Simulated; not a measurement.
# C: an internal coordinate against the cell, part 4 of 4

Aim: map the energy of C (P6_3mc, No. 186; 12 atoms in the cell) over two coordinates, and find its wells, ridges and stiffness.

DFT LDA, scalar-relativistic, plane waves, PAW.

**10. Grid point (0.169 Å, 11.37 Å³)**

input.yaml reads:

```yaml
crystal:
  lattice:
    - [2.3660164667, 0.0, 0.0]
    - [-1.1830082334, 2.0490303659, 0.0]
    - [0.0, 0.0, 28.15323546]
  atoms:
    - { symbol: C, position: [0.6666666667, 0.3333333333, 0.0014381788] }
    - { symbol: C, position: [0.6666666667, 0.3333333333, 0.5014563039] }
    - { symbol: C, position: [0.6666666667, 0.3333333333, 0.7298539282] }
    - { symbol: C, position: [0.6666666667, 0.3333333333, 0.2298723132] }
    - { symbol: C, position: [0.0, 0.0, 0.6156893956] }
    - { symbol: C, position: [0.3333333333, 0.6666666667, 0.2298539282] }
    - { symbol: C, position: [0.0, 0.0, 0.1156893956] }
    - { symbol: C, position: [0.6666666667, 0.3333333333, 0.6214997648] }
    - { symbol: C, position: [0.3333333333, 0.6666666667, 0.7298723132] }
    - { symbol: C, position: [0.3333333333, 0.6666666667, 0.1214997648] }
    - { symbol: C, position: [0.3333333333, 0.6666666667, 0.5014381788] }
    - { symbol: C, position: [0.3333333333, 0.6666666667, 0.0014563039] }
basis:
  ecutwfc: 520.0
kpoints:
  mp_grid: { grid: [18, 18, 2] }
hamiltonian:
  xc: lda
  pseudopotentials: { kind: paw, paw: { folder: soft_1 } }
scf:
  occupations: { method: gaussian, width: 0.15 }
output:
  forces: true
  stress: true
  eigenvalues: true
```

On the command line:

```bash
$ dft run input.yaml --threads 4 --pin off --max-ram 8192MiB --backend cpu --events-out ev --progress --plain --runs-dir out
```

What it wrote (excerpt; [...] marks lines left out):

```text
[...]
SCF converged after 9 iterations
Free energy (F): -2914.374809 eV
[...]
E sigma→0 (E₀):  -2914.372788 eV
Entropy (-TS):   -0.004042 eV (-0.337 meV/atom)
Fermi energy:    4.271857 eV
[...]
--- Forces (eV/Å), atoms counted from 1 ---
  atom   1  C      0.00000000    -0.00000000     0.00669934
  atom   2  C     -0.00000000    -0.00000000    -0.00882107
  atom   3  C     -0.00000000    -0.00000000     0.00752451
[...]
  atom   5  C      0.00000000    -0.00000000     2.72651183
  atom   6  C      0.00000000     0.00000000     0.00752451
  atom   7  C     -0.00000000     0.00000000     2.72651183
  atom   8  C      0.00000000     0.00000000    -2.78371539
[...]
--- Stress (GPa, compression-positive) ---
       34.299831      -0.000000      -0.000000
       -0.000000      34.299831      -0.000000
       -0.000000      -0.000000      -0.602214
  P = ⅓ Tr σ = 22.6658 GPa (226.658 kbar)
--- Band table (eV; the first three rows and the last of 74) ---
[...]
```

Wall time 14 s (4 threads of AMD EPYC 7R43 (Zen 3), shared host); peak memory 0.74 GiB.

On the map this point reads 117 meV/atom.

**11. Grid point (0.000 Å, 13.13 Å³)**

Changes to input.yaml since step 10:

```diff
@@ -2,5 +2,5 @@
   lattice:
-    - [2.3660164667, 0.0, 0.0]
-    - [-1.1830082334, 2.0490303659, 0.0]
-    - [0.0, 0.0, 28.15323546]
+    - [2.4820619791, 0.0, 0.0]
+    - [-1.2410309896, 2.1495287277, 0.0]
+    - [0.0, 0.0, 29.5340612832]
   atoms:
@@ -13,5 +13,5 @@
     - { symbol: C, position: [0.0, 0.0, 0.1156893956] }
-    - { symbol: C, position: [0.6666666667, 0.3333333333, 0.6214997648] }
+    - { symbol: C, position: [0.6666666667, 0.3333333333, 0.6156898702] }
     - { symbol: C, position: [0.3333333333, 0.6666666667, 0.7298723132] }
-    - { symbol: C, position: [0.3333333333, 0.6666666667, 0.1214997648] }
+    - { symbol: C, position: [0.3333333333, 0.6666666667, 0.1156898702] }
     - { symbol: C, position: [0.3333333333, 0.6666666667, 0.5014381788] }
```

On the command line:

```bash
$ dft run input.yaml --threads 4 --pin off --max-ram 8192MiB --backend cpu --events-out ev --progress --plain --runs-dir out
```

What it wrote (excerpt; [...] marks lines left out):

```text
[...]
SCF converged after 8 iterations
Free energy (F): -2915.587082 eV
[...]
E sigma→0 (E₀):  -2915.584999 eV
Entropy (-TS):   -0.004165 eV (-0.347 meV/atom)
Fermi energy:    3.005072 eV
[...]
--- Forces (eV/Å), atoms counted from 1 ---
  atom   1  C      0.00000000     0.00000000     0.00614698
  atom   2  C      0.00000000     0.00000000     0.00501766
  atom   3  C     -0.00000000     0.00000000    -0.00472944
[...]
  atom   5  C      0.00000000     0.00000000    -0.00005233
  atom   6  C     -0.00000000    -0.00000000    -0.00472944
  atom   7  C     -0.00000000    -0.00000000    -0.00005233
  atom   8  C     -0.00000000    -0.00000000    -0.00041705
[...]
--- Stress (GPa, compression-positive) ---
      -12.579700      -0.000000      -0.000000
       -0.000000     -12.579700       0.000000
       -0.000000       0.000000      -0.153194
  P = ⅓ Tr σ = -8.4375 GPa (-84.375 kbar)
--- Band table (eV; the first three rows and the last of 74) ---
[...]
```

Run time: 18 s. Hardware: 4 threads of AMD EPYC 7R43 (Zen 3), shared host; peak memory 0.79 GiB.

Energy on the map's scale: 16 meV/atom.

**12. Point (−0.169 Å, 13.72 Å³)**

Changes to input.yaml since step 11:

```diff
@@ -2,5 +2,5 @@
   lattice:
-    - [2.4820619791, 0.0, 0.0]
-    - [-1.2410309896, 2.1495287277, 0.0]
-    - [0.0, 0.0, 29.5340612832]
+    - [2.5183872601, 0.0, 0.0]
+    - [-1.25919363, 2.1809873438, 0.0]
+    - [0.0, 0.0, 29.966295886]
   atoms:
@@ -13,5 +13,5 @@
     - { symbol: C, position: [0.0, 0.0, 0.1156893956] }
-    - { symbol: C, position: [0.6666666667, 0.3333333333, 0.6156898702] }
+    - { symbol: C, position: [0.6666666667, 0.3333333333, 0.6098799756] }
     - { symbol: C, position: [0.3333333333, 0.6666666667, 0.7298723132] }
-    - { symbol: C, position: [0.3333333333, 0.6666666667, 0.1156898702] }
+    - { symbol: C, position: [0.3333333333, 0.6666666667, 0.1098799756] }
     - { symbol: C, position: [0.3333333333, 0.6666666667, 0.5014381788] }
@@ -31 +31,5 @@
   eigenvalues: true
+  write_density: true
+  write_potential: true
+  elf: true
+  volumetric_format: npy
```

On the command line:

```bash
$ dft run input.yaml --threads 4 --pin off --max-ram 8192MiB --backend cpu --events-out ev --progress --plain --runs-dir out
```

What it wrote (excerpt; [...] marks lines left out):

```text
[...]
WARN: The output density's exchange-correlation potential varies sharply where the density is thin. Do not read a vacuum level from v_tot or v_xc, or from such a field of the output density. On a cell that repeats whose density bears no net charge and no dipole along the vacuum's axis use [...]
SCF converged after 9 iterations
Free energy (F): -2914.531396 eV
[...]
E sigma→0 (E₀):  -2914.529351 eV
Entropy (-TS):   -0.004091 eV (-0.341 meV/atom)
Fermi energy:    2.632045 eV
[...]
--- Forces (eV/Å), atoms counted from 1 ---
[...]
  atom   3  C     -0.00000000    -0.00000000    -0.00814106
  atom   4  C     -0.00000000    -0.00000000    -0.02378824
  atom   5  C     -0.00000000    -0.00000000    -3.02961813
  atom   6  C      0.00000000     0.00000000    -0.00814106
  atom   7  C     -0.00000000     0.00000000    -3.02961813
  atom   8  C      0.00000000     0.00000000     3.04991850
[...]
--- Stress (GPa, compression-positive) ---
      -22.617621      -0.000000      -0.000000
       -0.000000     -22.617621      -0.000000
       -0.000000      -0.000000      -1.325497
  P = ⅓ Tr σ = -15.5202 GPa (-155.202 kbar)
--- Band table (eV; the first three rows and the last of 74) ---
[...]
```

Run time: 23 s. Hardware: 4 threads of AMD EPYC 7R43 (Zen 3), shared host; peak memory 0.78 GiB.

Density in a lattice plane of the grid's cell (edges 2.52 and 29.97 Å, at 0.333 of the third edge), which holds C.

Ten even steps from '0' (0.00 e/Å³) to '9' (1.75 e/Å³):
```
000000
000000
000000
000000
222454
101111
000000
434787
000000
646999
000000
000000
000000
000000
222454
101111
000000
464101
000000
646999
```
Columns run along the first of these edges and rows up along the second, over one cell in 6 and 20 even steps from the bottom left corner. Atoms in the plane (fractional): C at (0.67, 0.00), C at (0.67, 0.50), C at (0.67, 0.73), C at (0.67, 0.23), C at (0.67, 0.61).

ELF in the same plane.

Ten even steps from '0' (0.00) to '9' (0.89):
```
101222
000000
000000
000000
757767
535666
333333
857727
000010
858606
101222
000000
000000
000000
757767
535676
353000
897202
000110
858606
```
Columns run along the first of these edges and rows up along the second, over one cell in 6 and 20 even steps from the bottom left corner. Atoms in the plane (fractional): C at (0.67, 0.00), C at (0.67, 0.50), C at (0.67, 0.73), C at (0.67, 0.23), C at (0.67, 0.61).

Both are smooth fields of the valence electrons: close to the nuclei they are not physical.

Maxima of ELF outside the ion cores: 0.94 on the C–C line, 0.7 Å from C.

Energy on the map's scale: 104 meV/atom.

**13. Grid point (−0.113 Å, 13.72 Å³)**

Changes to input.yaml since step 12:

```diff
@@ -13,5 +13,5 @@
     - { symbol: C, position: [0.0, 0.0, 0.1156893956] }
-    - { symbol: C, position: [0.6666666667, 0.3333333333, 0.6098799756] }
+    - { symbol: C, position: [0.6666666667, 0.3333333333, 0.6118154612] }
     - { symbol: C, position: [0.3333333333, 0.6666666667, 0.7298723132] }
-    - { symbol: C, position: [0.3333333333, 0.6666666667, 0.1098799756] }
+    - { symbol: C, position: [0.3333333333, 0.6666666667, 0.1118154612] }
     - { symbol: C, position: [0.3333333333, 0.6666666667, 0.5014381788] }
@@ -31,5 +31 @@
   eigenvalues: true
-  write_density: true
-  write_potential: true
-  elf: true
-  volumetric_format: npy
```

On the command line:

```bash
$ dft run input.yaml --threads 4 --pin off --max-ram 8192MiB --backend cpu --events-out ev --progress --plain --runs-dir out
```

What it wrote (excerpt; [...] marks lines left out):

```text
Warning: <dir> the record states the generating functional pbe (its physics header spells it `PBE`), which answers neither for hamiltonian.xc's functional nor for the lda family's — results may be inconsistent (PPs are generated against a specific XC)
Warning: RAYON_NUM_THREADS=4 ignored (pool sized by the plan → 4); use --threads N
[...]
[... 3 set-up lines as earlier in the session ...]
[...]
Crystal: 12 atoms, lattice volume = 164.592 Å³
Basis set: ecut = 520 eV, 4479 PW (Γ)
[...]
  atom   2  C     -0.00000000    -0.00000000     0.01438973
  atom   3  C     -0.00000000    -0.00000000    -0.00763815
  atom   4  C      0.00000000    -0.00000000    -0.01995143
  atom   5  C     -0.00000000    -0.00000000    -2.02135981
  atom   6  C      0.00000000     0.00000000    -0.00763815
  atom   7  C      0.00000000     0.00000000    -2.02135981
  atom   8  C     -0.00000000     0.00000000     2.03516991
[...]
--- Stress (GPa, compression-positive) ---
      -22.699545      -0.000000      -0.000000
       -0.000000     -22.699545      -0.000000
       -0.000000      -0.000000      -0.737060
  P = ⅓ Tr σ = -15.3787 GPa (-153.787 kbar)
--- Band table (eV; the first three rows and the last of 74) ---
[...]
```

Run time: 18 s. Hardware: 4 threads of AMD EPYC 7R43 (Zen 3), shared host; peak memory 0.82 GiB.

That is 79 meV/atom from the zero.

**14. All points together**

49 points were computed. Energies in meV/atom, from the relaxed crystal:

| volume per atom at fixed shape (Å³) ↓, shift of C8 along [0 0 1], its symmetry partners moved alike (measured in the relaxed cell) (Å) → | −0.169 | −0.113 | −0.056 | 0.000 | 0.056 | 0.113 | 0.169 |
| --- | --- | --- | --- | --- | --- | --- | --- |
| 14.30 | 171 | 146 | 131 | 126 | 131 | 146 | 171 |
| 13.72 | 104 | 79 | 65 | 60 | 65 | 79 | 104 |
| 13.13 | 59 | 35 | 21 | 16 | 21 | 35 | 59 |
| 12.55 | 42 | 19 | 5 | 0 | 5 | 19 | 42 |
| 11.96 | 58 | 36 | 23 | 18 | 23 | 36 | 58 |
| 11.37 | 117 | 96 | 83 | 79 | 83 | 96 | 117 |
| 10.79 | 228 | 208 | 197 | 193 | 197 | 208 | 228 |

The band gap on the k-mesh (eV) at each point:

```
volume per atom at fixed shape (Å³) ↓, shift of C8 along [0 0 1], its symmetry partners moved alike (measured in the relaxed cell) (Å) →  −0.169  −0.113  −0.056  0.000  0.056  0.113  0.169
                                                                                                                                   14.30   0.029   0.016   0.007  0.004  0.007  0.016  0.029
                                                                                                                                   13.72   0.032   0.018   0.009  0.005  0.009  0.018  0.032
                                                                                                                                   13.13   0.035   0.021   0.010  0.006  0.011  0.021  0.036
                                                                                                                                   12.55   0.039   0.023   0.012  0.008  0.013  0.024  0.040
                                                                                                                                   11.96   0.042   0.027   0.015  0.010  0.015  0.027  0.042
                                                                                                                                   11.37   0.043   0.031   0.018  0.013  0.018  0.031  0.043
                                                                                                                                   10.79   0.044   0.035   0.021  0.016  0.022  0.035  0.044
```

The largest force on an atom (eV/Å) at each point:

| volume per atom at fixed shape (Å³) ↓, shift of C8 along [0 0 1], its symmetry partners moved alike (measured in the relaxed cell) (Å) → | −0.169 | −0.113 | −0.056 | 0.000 | 0.056 | 0.113 | 0.169 |
| --- | --- | --- | --- | --- | --- | --- | --- |
| 14.30 | 3.06 | 2.04 | 1.02 | 0.01 | 1.02 | 2.04 | 3.06 |
| 13.72 | 3.05 | 2.04 | 1.02 | 0.01 | 1.02 | 2.04 | 3.05 |
| 13.13 | 3.02 | 2.01 | 1.00 | 0.01 | 1.01 | 2.01 | 3.02 |
| 12.55 | 2.97 | 1.98 | 0.99 | 0.00 | 0.99 | 1.98 | 2.97 |
| 11.96 | 2.89 | 1.92 | 0.96 | 0.01 | 0.96 | 1.92 | 2.89 |
| 11.37 | 2.78 | 1.84 | 0.92 | 0.02 | 0.92 | 1.84 | 2.78 |
| 10.79 | 2.63 | 1.74 | 0.86 | 0.03 | 0.86 | 1.74 | 2.64 |

**15. What came out**

The summary covers parts 1 to 4. Changes of volume or cell count from the first structure of part 1.

| quantity | value |
| --- | --- |
| relaxed cell | a = 2.445 Å, b = 2.445 Å, c = 29.088 Å, α = 90.00°, β = 90.00°, γ = 120.00° |
| space group (0.01 Å) | P6_3/mmc (No. 194) |
| volume | 12.55 Å³/atom |
| lowest point | (0.000 Å, 12.55 Å³), 0 meV/atom |
| highest computed point | (0.169 Å, 10.79 Å³), 228 meV/atom above the lowest |
| band gap on the k-mesh (eV) | 0.004 at (0.000 Å, 14.30 Å³) to 0.044 at (−0.169 Å, 10.79 Å³); 0.008 at the lowest point |
| largest force on an atom (eV/Å) | 0.00 at (0.000 Å, 12.55 Å³) to 3.06 at (0.169 Å, 14.30 Å³); 0.00 at the lowest point |
| time for all points | 14 min on 4 threads, shared host |

What this shows: The cell shrank by 2.3 % in volume on relaxing. The lowest computed point is at (0.000 Å, 12.55 Å³), which is the relaxed crystal itself. No other kind of well shows on this grid. The highest computed point, (0.169 Å, 10.79 Å³), lies 228 meV/atom above the lowest. Round the minimum the two coordinates are nearly uncoupled. With the other coordinates free, the energies away from the reference would be the same or lower.
